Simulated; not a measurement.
**GaPHS (doublet): one geometry, many settings at a displaced geometry (v1)**

Aim: run GaPHS (doublet) at one geometry under a spread of methods and options, and see what each costs and gives.

The runs use an electronic-structure code, Gaussian basis; the settings change from run to run.

27 further runs of the same task are left out: 6 for a known fault of the program, 9 that didn't finish, 12 set aside as unsound or not needed.

## (1) The geometry

The geometry is a PBE0/def2-TZVP stationary point (not a proven minimum) with its atoms shifted at random (size 0.040 Å). No spin-orbit coupling is included. The filled d shell of Ga may be among the frozen orbitals whatever the setting's name suggests; the logs give the count.

4 atoms, charge 0, spin multiplicity 2.

Atoms are counted from 1 here; the program's logs count them from 0.

Bond lengths: Ga1–P2 2.459 Å, P2–S3 2.053 Å, S3–H4 1.303 Å. Angles: Ga1–P2–S3 89.0°, P2–S3–H4 103.4°.

## (2) CCSD(T) on UHF/cc-pVDZ

Contents of in.yaml:

```yaml
crystal:
  periodic: [false, false, false]
  atoms:
    - {symbol: Ga, position_ang: [-0.010685, -0.187533, 1.269959]}
    - {symbol: P, position_ang: [-0.011518, 1.108184, -0.820108]}
    - {symbol: S, position_ang: [0.036446, -0.654213, -1.871413]}
    - {symbol: H, position_ang: [-0.066331, -0.269761, -3.111929]}
basis:
  gaussian: {orbitals: cc-pVDZ}
magnetization: {spin_polarized: true, initial_magnetization: 1}
correlation: {method: ccsd_t, electrons: outside_noble_gas}
scf: {lower_state_search: off}
```

Started as:

```console
> dft run in.yaml --threads 1 --pin off --events-out ev --progress --plain --max-ram 2393MiB
```

Output (excerpt; [...] marks lines left out):

```text
Functional definition: HF
  name "HF"
  cite "Fock, Z. Phys. 61, 126 (1930) doi:10.1007/BF01340294"
  parent pbe
[...]
754 factors; integrals over basis functions are off by at most 9.4e-4 eV
[...]
mean field -72438.62027920 eV, -2662.0701946004 hartree, gradient 1.8e-6 eV, S^2 0.767631; 0 other end points of the search recorded, 0 dependent functions left out
24 core orbitals not correlated: weight in the atoms' cores, before any rotation towards them, 0.999 or more for the frozen orbitals, at most 0.001 for the correlated occupied ones
reference -72438.62027920 eV, -2662.0701946004 hartree; 8, 7 occupied and 36, 37 virtual orbitals, 754 factors
second order -7.36502369 eV of doubles, -0.00000000 eV of singles
cycle   1  -8.11550515 eV  change   -7.5e-1 eV  update   9.3e-2
[...]
cycle  13  -8.52211394 eV  change   -2.3e-6 eV  update   1.7e-5
perturbative correction -0.29414101 eV, -0.0108094827 hartree
Total energy: -72447.43653415 eV, -2662.3941859939 hartree
Checks for a lower state left out: stability, starts, cluster_reference, orbital_swaps, neighbouring_geometries, increment
```

It took 3.5 s on 1 thread of Arm Neoverse V1, shared host.

From the report: ⟨S²⟩ of the determinant 0.768 (pure doublet: 0.75); correlation -8.8163 eV; T1 0.024; largest double amplitude 0.06.

## (3) MRCISD+Q(5,3)/STO-3G

Contents of in.yaml:

```yaml
crystal:
  periodic: [false, false, false]
  atoms:
    - {symbol: Ga, position_ang: [-0.010685, -0.187533, 1.269959]}
    - {symbol: P, position_ang: [-0.011518, 1.108184, -0.820108]}
    - {symbol: S, position_ang: [0.036446, -0.654213, -1.871413]}
    - {symbol: H, position_ang: [-0.066331, -0.269761, -3.111929]}
basis:
  gaussian: {orbitals: STO-3G}
magnetization: {spin_polarized: false, initial_magnetization: 1}
correlation: {method: fic_mrcisd_q, electrons: valence, active_space: {window: {electrons: 5, orbitals: 3}, states: [{multiplicity: 2, weights: [1, 1]}], root: 1}}
accuracy: high
```

The command is unchanged.

Output (excerpt; [...] marks lines left out):

```text
Functional definition: HF
  name "HF"
  cite "Fock, Z. Phys. 61, 126 (1930) doi:10.1007/BF01340294"
  parent pbe
[...]
582 factors; integrals over basis functions are off by at most 1.7e-8 eV
[...]
mean field -71609.45259822 eV, -2631.5988443542 hartree, gradient 2.6e-8 eV, S^2 0.750000; 20 other end points of the search recorded, 0 dependent functions left out
reference -71609.45259822 eV, -2631.5988443542 hartree; 32, 31 occupied and 5, 6 virtual orbitals, 582 factors
state -71609.45212800 eV, -2631.5988270739 hartree
state -71609.44684056 eV, -2631.5986327641 hartree
contracted CI cycle   1: correlation 0.00000000 eV, 0.0000000000 hartree, residual 1.03e1 eV
contracted CI cycle   2: correlation -3.26352267 eV, -0.1199322460 hartree, residual 2.50e0 eV
contracted CI cycle   3: correlation -3.53970615 eV, -0.1300818019 hartree, residual 1.01e0 eV
contracted CI cycle   4: correlation -3.59618034 eV, -0.1321571899 hartree, residual 5.55e-1 eV
[...]
contracted CI cycle  20: correlation -3.62025370 eV, -0.1330418697 hartree, residual 8.71e-5 eV
contracted CI cycle  21: correlation -3.62025370 eV, -0.1330418698 hartree, residual 5.35e-5 eV
contracted CI cycle  22: correlation -3.62025370 eV, -0.1330418698 hartree, residual 2.62e-5 eV
contracted CI cycle  23: correlation -3.62025370 eV, -0.1330418698 hartree, residual 1.46e-5 eV
contracted CI cycle  24: correlation -3.62025370 eV, -0.1330418698 hartree, residual 8.14e-6 eV
contracted CI cycle  25: correlation -3.62025370 eV, -0.1330418698 hartree, residual 4.88e-6 eV
contracted CI cycle  26: correlation -3.62025370 eV, -0.1330418698 hartree, residual 2.64e-6 eV
contracted CI cycle  27: correlation -3.62025370 eV, -0.1330418698 hartree, residual 1.59e-6 eV
state -71609.44684056 eV, -2631.5986327641 hartree; corrected -71613.71686645 eV, -2631.7555533215 hartree
WARN: 1 active orbitals are nearly empty or full. The corrections depend on them more than the energy does, and are more stable in an active space without them
Total energy: -71613.71686645 eV, -2631.7555533215 hartree
```

Run time: 9.5 s. Hardware: 1 thread of Arm Neoverse V1, shared host.

From the report: 3 determinants; active occupations (of the averaged states) 2.00, 1.50, 1.50. The report marks this result as in doubt.

## (4) BCCD(T) on ROHF/6-31G

Contents of in.yaml:

```yaml
crystal:
  periodic: [false, false, false]
  atoms:
    - {symbol: Ga, position_ang: [-0.010685, -0.187533, 1.269959]}
    - {symbol: P, position_ang: [-0.011518, 1.108184, -0.820108]}
    - {symbol: S, position_ang: [0.036446, -0.654213, -1.871413]}
    - {symbol: H, position_ang: [-0.066331, -0.269761, -3.111929]}
basis:
  gaussian: {orbitals: 6-31G}
magnetization: {spin_polarized: false, initial_magnetization: 1}
hamiltonian: {pseudopotentials: {relativity: none}}
correlation: {method: bccd_t, electrons: outside_noble_gas, diis_vectors: 2}
scf: {lower_state_search: full}
output: {forces: true}
```

Same command.

Output (excerpt; [...] marks lines left out):

```text
Functional definition: HF
  name "HF"
  cite "Fock, Z. Phys. 61, 126 (1930) doi:10.1007/BF01340294"
  parent pbe
[...]
566 factors; integrals over basis functions are off by at most 4.1e-4 eV
[...]
mean field -72427.36650983 eV, -2661.6566262041 hartree, gradient 1.5e-6 eV, S^2 0.750000; 12 other end points of the search recorded, 0 dependent functions left out
[...]
determinant -72427.36650983 eV, -2661.6566262041 hartree, with singles and doubles -72431.48622381 eV, -2661.8080229002 hartree
determinant -72426.23272107 eV, -2661.6149602356 hartree, with singles and doubles -72430.56399381 eV, -2661.7741315728 hartree
determinant -72424.31749822 eV, -2661.5445770941 hartree, with singles and doubles -72428.80241044 eV, -2661.7093945782 hartree
24 core orbitals not correlated: weight in the atoms' cores, before any rotation towards them, 0.996 or more for the frozen orbitals, at most 0.003 for the correlated occupied ones
reference -72427.36650983 eV, -2661.6566262041 hartree; 8, 7 occupied and 25, 26 virtual orbitals, 566 factors
second order -3.24132531 eV of doubles, -0.02641786 eV of singles
cycle   1  -4.10858377 eV  change    1.1e-2 eV  update   1.1e-2
[...]
cycle  25  -4.10292253 eV  change   -4.9e-8 eV  update   5.3e-7
perturbative correction -0.10967925 eV, -0.0040306382 hartree
[...]
Total energy: -72431.57911161 eV, -2661.8114364641 hartree
Atom 0 at    -0.010685    -0.187533     1.269959 Å, force     0.001947    -0.442576     0.907340 eV/Å
Atom 1 at    -0.011518     1.108184    -0.820108 Å, force    -0.091392     3.965012     1.445802 eV/Å
Atom 2 at     0.036446    -0.654213    -1.871413 Å, force     0.248247    -4.027341    -0.220972 eV/Å
Atom 3 at    -0.066331    -0.269761    -3.111929 Å, force    -0.158801     0.504905    -2.132170 eV/Å
Dipole moment:    -0.010607    -0.048362     0.190779 e Å
```

Wall time 16 s (1 thread of Arm Neoverse V1, shared host).

From the report: correlation -4.2126 eV; largest double amplitude 0.05.

## (5) CISD/cc-pVDZ

Contents of in.yaml:

```yaml
crystal:
  periodic: [false, false, false]
  atoms:
    - {symbol: Ga, position_ang: [-0.010685, -0.187533, 1.269959]}
    - {symbol: P, position_ang: [-0.011518, 1.108184, -0.820108]}
    - {symbol: S, position_ang: [0.036446, -0.654213, -1.871413]}
    - {symbol: H, position_ang: [-0.066331, -0.269761, -3.111929]}
basis:
  gaussian: {orbitals: cc-pVDZ}
magnetization: {spin_polarized: false, initial_magnetization: 1}
correlation: {active_space: {ras: {orbitals: [7, 1, 36], electrons: 15, max_holes: 2, max_particles: 2}, fixed_orbitals: true}}
scf: {lower_state_search: full}
```

Launched as before.

Output (excerpt; [...] marks lines left out):

```text
Functional definition: HF
  name "HF"
  cite "Fock, Z. Phys. 61, 126 (1930) doi:10.1007/BF01340294"
  parent pbe
[...]
754 factors; integrals over basis functions are off by at most 9.4e-4 eV
[...]
mean field -72438.50494509 eV, -2662.0659561497 hartree, gradient 2.8e-6 eV, S^2 0.750000; 10 other end points of the search recorded, 0 dependent functions left out
reference -72438.50494509 eV, -2662.0659561497 hartree; 32, 31 occupied and 36, 37 virtual orbitals, 754 factors
state -72446.07744113 eV, -2662.3442402464 hartree
Total energy: -72446.07744113 eV, -2662.3442402464 hartree
```

It took 16 s on 1 thread of Arm Neoverse V1, shared host.

From the report: 164,852 determinants.

## (6) HF/cc-pVDZ

Contents of in.yaml:

```yaml
crystal:
  periodic: [false, false, false]
  atoms:
    - {symbol: Ga, position_ang: [-0.010685, -0.187533, 1.269959]}
    - {symbol: P, position_ang: [-0.011518, 1.108184, -0.820108]}
    - {symbol: S, position_ang: [0.036446, -0.654213, -1.871413]}
    - {symbol: H, position_ang: [-0.066331, -0.269761, -3.111929]}
basis:
  gaussian: {orbitals: cc-pVDZ}
magnetization: {spin_polarized: true, initial_magnetization: 1}
hamiltonian: {xc: hf, pseudopotentials: {relativity: scalar}}
accuracy: high
output: {orbitals: {seedname: orbitals}}
```

Same command.

Output (excerpt; [...] marks lines left out):

```text
Functional definition: HF
  name "HF"
  cite "Fock, Z. Phys. 61, 126 (1930) doi:10.1007/BF01340294"
  parent pbe
[...]
1449 factors; integrals over basis functions are off by at most 4.4e-9 eV
[...]
mean field -72893.79758253 eV, -2678.7976519675 hartree, gradient 2.0e-8 eV, S^2 0.766998; 1 other end points of the search recorded, 0 dependent functions left out
reference -72893.79758253 eV, -2678.7976519675 hartree; 32, 31 occupied and 36, 37 virtual orbitals, 1449 factors
Total energy: -72893.79758253 eV, -2678.7976519675 hartree
Relativity: scalar
```

Run time: 11 s. Hardware: 1 thread of Arm Neoverse V1, shared host; peak memory 0.27 GiB.

From the report: ⟨S²⟩ of the determinant 0.767 (pure doublet: 0.75).

## (7) CISD/def2-SVP

Contents of in.yaml:

```yaml
crystal:
  periodic: [false, false, false]
  atoms:
    - {symbol: Ga, position_ang: [-0.010685, -0.187533, 1.269959]}
    - {symbol: P, position_ang: [-0.011518, 1.108184, -0.820108]}
    - {symbol: S, position_ang: [0.036446, -0.654213, -1.871413]}
    - {symbol: H, position_ang: [-0.066331, -0.269761, -3.111929]}
basis:
  gaussian: {orbitals: def2-SVP}
magnetization: {spin_polarized: false, initial_magnetization: 1}
correlation: {active_space: {ras: {orbitals: [7, 1, 41], electrons: 15, max_holes: 2, max_particles: 2}, fixed_orbitals: true}}
output: {forces: true}
```

Same command.

Output (excerpt; [...] marks lines left out):

```text
Functional definition: HF
  name "HF"
  cite "Fock, Z. Phys. 61, 126 (1930) doi:10.1007/BF01340294"
  parent pbe
[...]
691 factors; integrals over basis functions are off by at most 8.2e-4 eV
[...]
mean field -72426.11982970 eV, -2661.6108115541 hartree, gradient 1.0e-5 eV, S^2 0.750000; 4 other end points of the search recorded, 0 dependent functions left out
reference -72426.11982970 eV, -2661.6108115541 hartree; 32, 31 occupied and 41, 42 virtual orbitals, 691 factors
state -72433.63370857 eV, -2661.8869415096 hartree
[...]
Total energy: -72433.63370857 eV, -2661.8869415096 hartree
Atom 0 at    -0.010685    -0.187533     1.269959 Å, force     0.001828    -0.025753     0.069295 eV/Å
Atom 1 at    -0.011518     1.108184    -0.820108 Å, force    -0.038782     1.014082     0.373867 eV/Å
Atom 2 at     0.036446    -0.654213    -1.871413 Å, force     0.139609    -1.567591     0.661306 eV/Å
Atom 3 at    -0.066331    -0.269761    -3.111929 Å, force    -0.102655     0.579263    -1.104468 eV/Å
Dipole moment:    -0.009855    -0.011413     0.069677 e Å
```

It took 28 s on 1 thread of Arm Neoverse V1, shared host; peak memory 0.37 GiB.

From the report: 213,577 determinants.

## (8) CASSCF(11,6)/6-31G

in.yaml: that of step 7 with these lines changed.

```diff
@@ -8,5 +8,5 @@
 basis:
-  gaussian: {orbitals: def2-SVP}
+  gaussian: {orbitals: 6-31G}
 magnetization: {spin_polarized: false, initial_magnetization: 1}
-correlation: {active_space: {ras: {orbitals: [7, 1, 41], electrons: 15, max_holes: 2, max_particles: 2}, fixed_orbitals: true}}
-output: {forces: true}
+correlation: {active_space: {window: {electrons: 11, orbitals: 6}}}
+accuracy: high
```

Same command.

Output:

```text
Functional definition: HF
  name "HF"
  cite "Fock, Z. Phys. 61, 126 (1930) doi:10.1007/BF01340294"
  parent pbe
  exchange = exact_x
  correlation = 0
1064 factors; integrals over basis functions are off by at most 1.7e-8 eV
mean field evaluation 1: about -72426.5148 eV, gradient 1.1e1 eV
mean field evaluation 2: about -72426.6040 eV, gradient 1.1e1 eV
mean field evaluation 4: about -72427.3273 eV, gradient 1.7e0 eV
mean field evaluation 8: about -72427.3649 eV, gradient 2.1e-1 eV
mean field evaluation 16: about -72427.3668 eV, gradient 1.1e-8 eV
mean field evaluation 32: about -72427.2854 eV, gradient 2.4e0 eV
mean field -72427.36677386 eV, -2661.6566359069 hartree, gradient 1.3e-8 eV, S^2 0.750000; 4 other end points of the search recorded, 0 dependent functions left out
reference -72427.36677386 eV, -2661.6566359069 hartree; 32, 31 occupied and 25, 26 virtual orbitals, 1064 factors
state -72427.36677386 eV, -2661.6566359069 hartree
Total energy: -72427.36677386 eV, -2661.6566359069 hartree
```

Run time: 15 s. Hardware: 1 thread of Arm Neoverse V1, shared host.

From the report: 6 determinants; active occupations 2.00, 2.00, 2.00, 2.00, 2.00, 1.00. 

## (9) BCCD(T) on UHF/cc-pVDZ

in.yaml: that of step 8 with these lines changed.

```diff
@@ -8,5 +8,5 @@
 basis:
-  gaussian: {orbitals: 6-31G}
-magnetization: {spin_polarized: false, initial_magnetization: 1}
-correlation: {active_space: {window: {electrons: 11, orbitals: 6}}}
-accuracy: high
+  gaussian: {orbitals: cc-pVDZ}
+magnetization: {spin_polarized: true, initial_magnetization: 1}
+correlation: {method: bccd_t, electrons: outside_noble_gas}
+output: {forces: true}
```

The command is unchanged.

Output (excerpt; [...] marks lines left out):

```text
Functional definition: HF
  name "HF"
  cite "Fock, Z. Phys. 61, 126 (1930) doi:10.1007/BF01340294"
  parent pbe
[...]
754 factors; integrals over basis functions are off by at most 9.4e-4 eV
[...]
mean field -72438.62027920 eV, -2662.0701946004 hartree, gradient 1.8e-6 eV, S^2 0.767631; 10 other end points of the search recorded, 0 dependent functions left out
determinant -72438.62027920 eV, -2662.0701946004 hartree, with singles and doubles -72447.14164379 eV, -2662.3833489730 hartree
determinant -72437.46557094 eV, -2662.0277598544 hartree, with singles and doubles -72446.08191400 eV, -2662.3444046215 hartree
determinant -72437.02868903 eV, -2662.0117047402 hartree, with singles and doubles -72445.13328138 eV, -2662.3095430155 hartree
24 core orbitals not correlated: weight in the atoms' cores, before any rotation towards them, 0.999 or more for the frozen orbitals, at most 0.001 for the correlated occupied ones
reference -72438.62027920 eV, -2662.0701946004 hartree; 8, 7 occupied and 36, 37 virtual orbitals, 754 factors
second order -7.36502369 eV of doubles, -0.00000000 eV of singles
cycle   1  -8.50671313 eV  change    1.5e-2 eV  update   8.9e-3
[...]
cycle  20  -8.50492971 eV  change   -1.5e-8 eV  update   1.2e-7
perturbative correction -0.31584551 eV, -0.0116071084 hartree
[...]
Total energy: -72447.44105442 eV, -2662.3943521107 hartree
Atom 0 at    -0.010685    -0.187533     1.269959 Å, force    -0.000572    -0.124829     0.220165 eV/Å
Atom 1 at    -0.011518     1.108184    -0.820108 Å, force    -0.047148     1.486462     0.440882 eV/Å
Atom 2 at     0.036446    -0.654213    -1.871413 Å, force     0.191697    -2.074816     0.883696 eV/Å
Atom 3 at    -0.066331    -0.269761    -3.111929 Å, force    -0.143977     0.713183    -1.544743 eV/Å
Dipole moment:    -0.008406    -0.039836     0.045640 e Å
```

Wall time 42 s (1 thread of Arm Neoverse V1, shared host); peak memory 0.32 GiB.

From the report: ⟨S²⟩ of the determinant 0.768 (pure doublet: 0.75); correlation -8.8208 eV; largest double amplitude 0.06.

## (10) CCSD on UHF/cc-pVDZ

in.yaml: that of step 9 with these lines changed.

```diff
@@ -10,3 +10,2 @@
 magnetization: {spin_polarized: true, initial_magnetization: 1}
-correlation: {method: bccd_t, electrons: outside_noble_gas}
-output: {forces: true}
+correlation: {method: ccsd, electrons: outside_noble_gas}
```

Launched as before.

Output (excerpt; [...] marks lines left out):

```text
Functional definition: HF
  name "HF"
  cite "Fock, Z. Phys. 61, 126 (1930) doi:10.1007/BF01340294"
  parent pbe
[...]
754 factors; integrals over basis functions are off by at most 9.4e-4 eV
[...]
mean field -72438.62027920 eV, -2662.0701946004 hartree, gradient 1.8e-6 eV, S^2 0.767631; 10 other end points of the search recorded, 0 dependent functions left out
determinant -72438.62027920 eV, -2662.0701946004 hartree, with singles and doubles -72447.14164379 eV, -2662.3833489730 hartree
determinant -72437.46557094 eV, -2662.0277598544 hartree, with singles and doubles -72446.08191400 eV, -2662.3444046215 hartree
determinant -72437.02868903 eV, -2662.0117047402 hartree, with singles and doubles -72445.13328138 eV, -2662.3095430155 hartree
24 core orbitals not correlated: weight in the atoms' cores, before any rotation towards them, 0.999 or more for the frozen orbitals, at most 0.001 for the correlated occupied ones
reference -72438.62027920 eV, -2662.0701946004 hartree; 8, 7 occupied and 36, 37 virtual orbitals, 754 factors
second order -7.36502369 eV of doubles, -0.00000000 eV of singles
cycle   1  -8.52135109 eV  change    1.3e-5 eV  update   1.6e-3
[...]
cycle   9  -8.52210017 eV  change   -1.6e-6 eV  update   1.1e-5
Total energy: -72447.14237937 eV, -2662.3833760050 hartree
```

It took 28 s on 1 thread of Arm Neoverse V1, shared host.

From the report: ⟨S²⟩ of the determinant 0.768 (pure doublet: 0.75); correlation -8.5221 eV; T1 0.024; largest double amplitude 0.06.

## (11) All runs side by side

Where basis and cores are those of an earlier UCCSDT(Q)/cc-pVDZ run (-72447.5004 eV), and the state is the same kind, the miss against it is given. † marks a result that the program doubts.

```
                                                level         correlated  functions  energy (eV)  from UCCSDT(Q) (meV)   time
                               CCSD(T) on UHF/cc-pVDZ  outside noble gas         68  -72447.4365                  63.9  3.5 s
MRCISD+Q(5,3)/STO-3G (excited root 1 of an average) †            valence         37  -71613.7169                        9.5 s
                                BCCD(T) on ROHF/6-31G  outside noble gas         57  -72431.5791                         16 s
                                         CISD/cc-pVDZ  outside noble gas         68  -72446.0774                1423.0   16 s
                          HF/cc-pVDZ (relativity set)                            68  -72893.7976                         11 s
                                        CISD/def2-SVP  outside noble gas         73  -72433.6337                         28 s
                                   CASSCF(11,6)/6-31G                            57  -72427.3668                         15 s
                               BCCD(T) on UHF/cc-pVDZ  outside noble gas         68  -72447.4411                  59.4   42 s
                                  CCSD on UHF/cc-pVDZ  outside noble gas         68  -72447.1424                 358.0   28 s
```

## (12) Results

```
quantity                          value
    runs                              9
quickest  CCSD(T) on UHF/cc-pVDZ, 3.5 s
 slowest   BCCD(T) on UHF/cc-pVDZ, 42 s
```

Total energies in different bases, with other cores or another treatment of relativity can't be set against each other. BCCD(T) on UHF/cc-pVDZ took 12 times as long as CCSD(T) on UHF/cc-pVDZ; the jobs differ in more than the method. Among the correlated runs with a miss given, it spans +59 to +1423 meV.
